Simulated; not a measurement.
# MgB2: a listed cell, distorted in several ways, part 2 of 2

A set of self-consistent runs on MgB2 under moves of single atoms, random distortions, distortions that keep the symmetry, other functionals, to map its energy surface near the listed cell.

DFT PBEsol, scalar-relativistic, plane waves, PAW. Earlier steps stand in the parts before.

**6. Random moves and strain, cell strained**

The change: strain xx, yy, zz, yz, xz, xy = +2.5, -0.2, +5.7, -1.0, -1.5, +1.6 %; atoms moved by 0.15 Å root mean square, at most 0.17 Å.

The input, input.yaml:

```yaml
crystal:
  lattice:
    - [3.1631746234, 0.0492057613, -0.0455963104]
    - [-1.5389738725, 2.6428381156, -0.0039454515]
    - [-0.05206994, -0.03526523, 3.72338824]
  atoms:
    - { symbol: Mg, position: [-0.0015652345, 0.0341207381, 0.0330627306] }
    - { symbol: B, position: [0.355839734, 0.6942596988, 0.476344025] }
    - { symbol: B, position: [0.6457255005, 0.2716195631, 0.4905932444] }
basis:
  ecutwfc: 420
kpoints:
  mp_grid: { grid: [14, 14, 10] }
hamiltonian:
  xc: pbesol
scf:
  occupations: { method: gaussian, width: 0.1 }
output:
  forces: true
  stress: true
  eigenvalues: true
```

Launch:

```sh
dft run input.yaml --threads 1 --pin off --max-ram 1331MiB --backend cpu --events-out ev --progress --plain --runs-dir out
```

The program printed, cut to the lines that bear on the results:

```text
Warning: RAYON_NUM_THREADS=1 ignored (pool sized by the plan → 1); use --threads N
[...]
Pseudopotentials: kind: paw
Pseudopotential: Mg, paw, valence charge 10, recommended cutoff 420 eV (normal), Mg.paw
Pseudopotential: B, paw, valence charge 3, recommended cutoff 420 eV (normal), B.paw
Functional definition: PBEsol
[...]
Crystal: 3 atoms, lattice volume = 31.399 Å³
Basis set: ecut = 420 eV, 607 PW (Γ), exchange–correlation on 48×48×50 points (8 copies of the dense FFT grid, shifted against one another)
Bands: 12, of which v1, the nominal top of the filled ones, is band 8 counted from 1 (7 counted from 0)
Symmetry: 1 space group operations
Space group: P1 (ITA 1), of the structure as read, at distance tolerance 3.2e-5 Å
k-points: 984 of 1960 (time reversal used)
[...]
SCF iter   1: F=—  HF=-2217.146949 eV  |F-HF|=—  |Δ(HF+E_count)|=         —  Δρ=3.37e-3  dr2=3.31e-3  ethr=1.77e-3  ⟨swp⟩=5.0  Hψ=62639  notcnv=0
[...]
SCF iter   6: F=-2217.146295 eV  HF=-2217.146295 eV  |F-HF|=1.02e-9  |Δ(HF+E_count)|=   2.00e-8  Δρ=2.93e-6  dr2=2.90e-9  ethr=5.16e-10  ⟨swp⟩=2.7  Hψ=42750  notcnv=0
[...]
SCF converged after 6 iterations
Free energy (F): -2217.146295 eV
[...]
E sigma→0 (E₀):  -2217.145025 eV
Entropy (-TS):   -0.002540 eV (-0.847 meV/atom)
Fermi energy:    8.418921 eV
[...]
--- Forces (eV/Å), atoms counted from 1 ---
  atom   1  Mg     0.25872111    -0.47832328    -0.88227577
  atom   2  B      0.04790080    -3.64718981     0.77951693
  atom   3  B     -0.30662511     4.12547234     0.10273855
[...]
--- Stress (GPa, compression-positive) ---
      -11.474004      -4.627239      -0.352620
       -4.627238      13.482988       3.002897
       -0.352620       3.002896     -11.153750
  P = ⅓ Tr σ = -3.0483 GPa (-30.483 kbar)
--- Band table (eV; the first three rows and the last of 984) ---
  k-point 0: bands = ["-66.7468", "-33.6930", "-33.6848", "-33.6665", "-3.6793", "5.1007", "7.4379", "9.1784", "10.2550", "12.5880", "15.3430", "17.4028"]
[...]
```

It took 52 s on 1 thread of an Arm CPU, shared host; peak memory 0.74 GiB.

**7. A change within the space group**

What differs from the listed cell: strain xx, yy, zz, yz, xz, xy = -0.2, -0.2, +2.8, +0.0, +0.0, +0.0 %.

The input, input.yaml:

```yaml
crystal:
  lattice:
    - [3.0775350038, 0.0, 0.0]
    - [-1.5387675019, 2.6652234943, 0.0]
    - [0.0, 0.0, 3.62016434]
  atoms:
    - { symbol: Mg, position: [0.0, 0.0, 0.0] }
    - { symbol: B, position: [0.3333333333, 0.6666666667, 0.5] }
    - { symbol: B, position: [0.6666666667, 0.3333333333, 0.5] }
basis:
  ecutwfc: 420
kpoints:
  mp_grid: { grid: [15, 15, 12] }
hamiltonian:
  xc: pbesol
scf:
  occupations: { method: gaussian, width: 0.1 }
output:
  forces: true
  stress: true
  eigenvalues: true
  write_density: true
  write_potential: true
  elf: true
  volumetric_format: npy
```

Launch:

```sh
dft run input.yaml --threads 1 --pin off --max-ram 1331MiB --backend cpu --events-out ev --progress --plain --runs-dir out
```

The program printed, cut to the lines that bear on the results:

```text
Warning: RAYON_NUM_THREADS=1 ignored (pool sized by the plan → 1); use --threads N
[...]
[... 4 set-up lines as earlier in the session ...]
[...]
Crystal: 3 atoms, lattice volume = 29.694 Å³
Basis set: ecut = 420 eV, 565 PW (Γ), exchange–correlation on 48×48×50 points (8 copies of the dense FFT grid, shifted against one another)
Bands: 12, of which v1, the nominal top of the filled ones, is band 8 counted from 1 (7 counted from 0)
[... 2 set-up lines as earlier in the session ...]
k-points: 189 of 2700
[...]
SCF iter   1: F=—  HF=-2217.763818 eV  |F-HF|=—  |Δ(HF+E_count)|=         —  Δρ=4.20e-3  dr2=7.47e-3  ethr=1.77e-3  ⟨swp⟩=5.0  Hψ=11992  notcnv=0
[...]
SCF iter   6: F=-2217.761731 eV  HF=-2217.761731 eV  |F-HF|=1.29e-10  |Δ(HF+E_count)|=   2.91e-9  Δρ=1.24e-6  dr2=4.75e-10  ethr=2.21e-10  ⟨swp⟩=5.3  Hψ=12270  notcnv=0
[...]
SCF converged after 6 iterations
Free energy (F): -2217.761731 eV
[...]
E sigma→0 (E₀):  -2217.760243 eV
Entropy (-TS):   -0.002975 eV (-0.992 meV/atom)
Fermi energy:    8.958740 eV
[...]
--- Forces (eV/Å), atoms counted from 1 ---
  atom   1  Mg     0.00000000     0.00000000     0.00000000
  atom   2  B      0.00000000    -0.00000000     0.00000000
  atom   3  B      0.00000000     0.00000000     0.00000000
[...]
--- Stress (GPa, compression-positive) ---
       -3.123919      -0.000000       0.000000
       -0.000000      -3.123919       0.000000
        0.000000       0.000000      -8.860148
  P = ⅓ Tr σ = -5.0360 GPa (-50.360 kbar)
--- Band table (eV; the first three rows and the last of 189) ---
  k-point 0: bands = ["-65.9750", "-32.9157", "-32.9157", "-32.8957", "-3.3528", "5.7573", "9.4381", "9.4381", "10.0207", "15.4157", "15.4157", "17.2697"]
[...]
```

It took 8.3 s on 1 thread of an Arm CPU, shared host; peak memory 0.37 GiB.

Density in a lattice plane of the grid's cell (edges 3.08 and 3.08 Å, at 0.500 of the third edge), which holds B.

Ten even steps from '0' (0.10 e/Å³) to '9' (0.85 e/Å³):
```
000012346789987643210000
001123467899987543210000
011234678999976532211000
122346778888876533211111
234567776567776543222122
455777643357876544333333
567887543468987655444445
788997545689987766656666
899998667999988877777788
999988788999999988788999
888777777888999976689999
766665666778998654579988
554444455678986434578876
433333344567875334677755
222122234567776567776543
111111233567888887764322
000011223567999987643211
000001234578999876432110
000001234678998764321000
000011235678987653211000
```
Columns run along the first of these edges and rows up along the second, over one cell in 24 and 20 even steps from the bottom left corner. Atoms in the plane (fractional): B at (0.33, 0.67), B at (0.67, 0.33).

ELF in the same plane.

Ten even steps from '0' (0.01) to '9' (0.92):
```
011235678999999876432100
112345678888888765432111
233456666666666665432211
345665543333456665443233
566665310001346766554445
777753100002467877655566
888853000014688887666678
999852000146899987666788
999853112478999976556789
999854345899999854345899
998765567999987421135899
988766678999864100025899
887666678888641000035888
766555677876420000135777
554445566764310001356666
333234456665433334556654
211223456666666666665433
111123456788888887654321
000123467899999987653211
001124578999999987542110
```
Columns run along the first of these edges and rows up along the second, over one cell in 24 and 20 even steps from the bottom left corner. Atoms in the plane (fractional): B at (0.33, 0.67), B at (0.67, 0.33).

Both are smooth fields of the valence electrons: close to the nuclei they are not physical.

The highest ELF values outside the cores: 0.92 on the B–B line, 0.9 Å from B.

**8. One atom moved**

What differs from the listed cell: atom 3 (B) moved by 0.09 Å.

The input, input.yaml:

```yaml
crystal:
  lattice:
    - [3.0850007055, 0.0, 0.0]
    - [-1.5425003528, 2.6716889817, 0.0]
    - [0.0, 0.0, 3.523]
  atoms:
    - { symbol: Mg, position: [0.0, 0.0, 0.0] }
    - { symbol: B, position: [0.3333333333, 0.6666666667, 0.5] }
    - { symbol: B, position: [0.660036258, 0.341245931, 0.4769628158] }
basis:
  ecutwfc: 420
kpoints:
  mp_grid: { grid: [15, 15, 10] }
hamiltonian:
  xc: pbesol
scf:
  occupations: { method: gaussian, width: 0.1 }
output:
  forces: true
  stress: true
  eigenvalues: true
  write_density: true
  write_potential: true
  elf: true
  volumetric_format: npy
```

Launch:

```sh
dft run input.yaml --threads 1 --pin off --max-ram 1331MiB --backend cpu --events-out ev --progress --plain --runs-dir out
```

The program printed, cut to the lines that bear on the results:

```text
Warning: RAYON_NUM_THREADS=1 ignored (pool sized by the plan → 1); use --threads N
[...]
[... 4 set-up lines as earlier in the session ...]
[...]
Crystal: 3 atoms, lattice volume = 29.037 Å³
Basis set: ecut = 420 eV, 563 PW (Γ), exchange–correlation on 48×48×48 points (8 copies of the dense FFT grid, shifted against one another)
Bands: 12, of which v1, the nominal top of the filled ones, is band 8 counted from 1 (7 counted from 0)
[... 1 set-up line as earlier in the session ...]
Space group: P1 (ITA 1), of the structure as read, at distance tolerance 3.1e-5 Å
k-points: 1126 of 2250 (time reversal used)
[...]
SCF iter   1: F=—  HF=-2217.745768 eV  |F-HF|=—  |Δ(HF+E_count)|=         —  Δρ=4.36e-3  dr2=7.47e-3  ethr=1.77e-3  ⟨swp⟩=5.0  Hψ=71237  notcnv=0
[...]
SCF iter   6: F=-2217.743594 eV  HF=-2217.743594 eV  |F-HF|=2.24e-8  |Δ(HF+E_count)|=   1.60e-7  Δρ=8.64e-6  dr2=3.03e-8  ethr=6.25e-10  ⟨swp⟩=9.1  Hψ=95041  notcnv=0
[...]
SCF converged after 6 iterations
Free energy (F): -2217.743594 eV
[...]
E sigma→0 (E₀):  -2217.741847 eV
Entropy (-TS):   -0.003494 eV (-1.165 meV/atom)
Fermi energy:    9.114155 eV
[...]
--- Forces (eV/Å), atoms counted from 1 ---
  atom   1  Mg    -0.07428339     0.04865913    -0.26786402
  atom   2  B     -0.19583799     0.11868284    -0.61501279
  atom   3  B      0.27013941    -0.16735364     0.88276919
[...]
--- Stress (GPa, compression-positive) ---
       -3.011230      -0.735267       0.124698
       -0.735267      -3.939074      -0.084953
        0.124698      -0.084953      -1.688776
  P = ⅓ Tr σ = -2.8797 GPa (-28.797 kbar)
--- Band table (eV; the first three rows and the last of 1126) ---
  k-point 0: bands = ["-65.5902", "-32.5301", "-32.5281", "-32.5185", "-3.2400", "6.2400", "9.3038", "9.7794", "10.7463", "15.1262", "15.7106", "17.2584"]
[...]
```

Run time: 86 s. Hardware: 1 thread of an Arm CPU, shared host; peak memory 0.75 GiB.

The maps below are laid out on this run's own conventional cell (a, b, c = 5.343, 3.085, 3.523 Å).

Density in a lattice plane of the grid's cell (edges 5.34 and 3.52 Å, at 0.000 of the third edge), which holds Mg and B.

Ten even steps from ' ' (0.10 e/Å³) to '@' (31.39 e/Å³):
```
**==..                                      ..==
....                                          ..
                                                
                                                
                                                
                                                
                                                
                                                
                                                
                                                
                                                
....                                          ..
**==..                                      ..==
@@**::                                      ::**
```
Columns run along the first of these edges and rows up along the second, over one cell in 24 and 14 even steps from the bottom left corner. Atoms in the plane (fractional): Mg at (0.00, 0.00), B at (0.67, 0.50), B at (0.34, 0.48).

ELF in the same plane.

Ten even steps from ' ' (0.00) to '@' (0.92):
```
----==::  ..::::::::::::------------::..  ::==--
==--::    ::--============++++++++++==--..  ::--
....    ::==++++++++****####**********++--..  ..
      ::==******++**##%%%%%%##**********++--..  
    ..--++****==--==**%%@@%%##==----******==::  
    ::--++**++::  ..++@@@@@@**..  ..==****==::..
    ::==++**==      ==@@@@@@++..    --****==::..
    ::==++**==..  ..++@@@@@@**..  ..==****==::..
    ..==++**++--..--**%%@@@@##==::--++**++==::  
    ..::++******++++##%%%%%%##**++++****++--..  
....  ..--++********########****++++++++--..  ..
==--::  ..--++++++++++++++++++========--..  ::--
----==::  ..------------------------::..  ::==--
..::==::    ..::::::::::::::::::::::..    ::==::
```
Columns run along the first of these edges and rows up along the second, over one cell in 24 and 14 even steps from the bottom left corner. Atoms in the plane (fractional): Mg at (0.00, 0.00), B at (0.67, 0.50), B at (0.34, 0.48).

Both are smooth fields of the valence electrons: close to the nuclei they are not physical.

Outside the cores ELF peaks at 0.92 on the B–B line, 0.9 Å from B.

Sizes of the forces (eV/Å): Mg1 0.28, B2 0.66, B3 0.94.

**9. Results**

This closing draws on all 2 parts.

```
step                                             case  energy (meV/atom)  pressure (GPa)  largest force (eV/Å)  gap on the mesh (eV)
                             listed cell, run earlier                  0            -3.2                  0.00                  0.00
   2               a random distortion, cell strained             +46.3*           -12.8                  0.22                  0.00
   4  another functional, on a distorted cell: r2SCAN                n/a            -2.1                  0.00                  0.00
   6           random moves and strain, cell strained            +212.6*            -3.0                  4.14                  0.00
   7                  a change within the space group               +7.5            -5.0                  0.00                  0.00
   8                                   one atom moved             +13.7*            -2.9                  0.94                  0.00
```

Energies are counted from the listed cell, with the smearing taken to zero; a star marks another k mesh, which can shift energies by itself, so starred rows don't rank against the others. Other atoms or functionals have another zero of energy (n/a). A gap of 0.00 means none on the mesh at this level.

What this shows: The listed cell carries -3.2 GPa and forces up to 0.00 eV/Å at this level, so it is not this functional's equilibrium. No comparable point lies below the listed cell. The costliest is step 6, at 213 meV/atom. Among the distorted cells of the listed formula and level the largest force, 4.14 eV/Å, acts on B3 in step 6. The distorted cells of the listed formula and level show no gap on the mesh.
